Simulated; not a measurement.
Runs of the program on LiRh. It takes space group P-6m2 (No. 187, hexagonal). Conventional cell: a = 2.652 Å, b = 2.652 Å, c = 4.327 Å, α = 90.00°, β = 90.00°, γ = 120.00°. Around Rh (site symmetry -6m2) lie 6 Li at 2.65 Å and 6 Rh at 2.65 Å. Li (site symmetry -6m2) has 6 Rh at 2.65 Å and 6 Li at 2.65 Å as nearest neighbours. The cell comes from a database or a generator and needn't be the stable form of this composition.

```csv
task,level,U,cell,k mesh,smearing,hubbard projectors,double counting,mesh quality,gap on the mesh (eV),pressure (GPa),relaxed volume (Å³/atom)
single point,PBEsol,-,as given,11 × 11 × 6,gaussian 0.05 eV,-,-,not flagged,none,(b),-
relaxation of cell and atoms,PBEsol+D3(BJ),-,relaxed,11 × 11 × 6,fermi-dirac 0.05 eV,-,-,not flagged,none,0.0,(a)
single point,LDA+U,Rh d U = 3.5 eV,as given,11 × 11 × 6,methfessel-paxton 0.1 eV,ortho-atomic (the default),fll (the default),not flagged,none,-7.0,-
relaxation of cell and atoms,HSE03,-,relaxed,6 × 6 × 3,fermi-dirac 0.05 eV,-,-,coarse,none,-,12.89
relaxation of cell and atoms,PBEsol,-,relaxed,11 × 11 × 6,fermi-dirac 0.05 eV,-,-,not flagged,none,0.0,12.92
```

Alike in all rows: potentials or basis built-in PAW; no spin polarisation; cutoff (eV) 420.

Q: Fill in the values left out.

A: (a) 12.36; (b) -2.8.

Caveats: some runs use coarse meshes; the PAW data sets come from PBE, with cores solved anew for the run's functional, which leaves a small shift of forces and pressure; the plane-wave basis is chosen anew once the cell has moved, so the energies of steps on either side of that aren't comparable (some runs); pairwise dispersion overbinds metals, which lowers pressure and volume (some runs); U without spin polarisation on a metal has little footing (some runs); the U is typed as a test and isn't derived for this compound (some runs).

A k mesh can miss the band edges, and the runs leave out spin-orbit coupling on Rh.

A gap of «none» marks a metal or a gap under the smearing width.

Not every run made on this cell is shown here.

Wall time of the runs with 2 atoms in the input: PBEsol single point, 4.9 s; PBEsol cell relaxation, 6.5 s; PBEsol+D3(BJ) cell relaxation, 6.7 s; LDA+U single point, 7.4 s; HSE03 cell relaxation, 1.7 min. They ran on 2 threads of Intel Xeon Platinum 8259CL (Skylake/Cascade Lake) or Intel Xeon at 2.5 GHz (Skylake/Cascade Lake). Launch command: `dft run input.yaml --threads 2 --pin off --max-ram 5632MiB --backend cpu --events-out ev --progress --plain --runs-dir out`. This isn't a like-for-like benchmark. The hosts were shared, and the program was a development build.
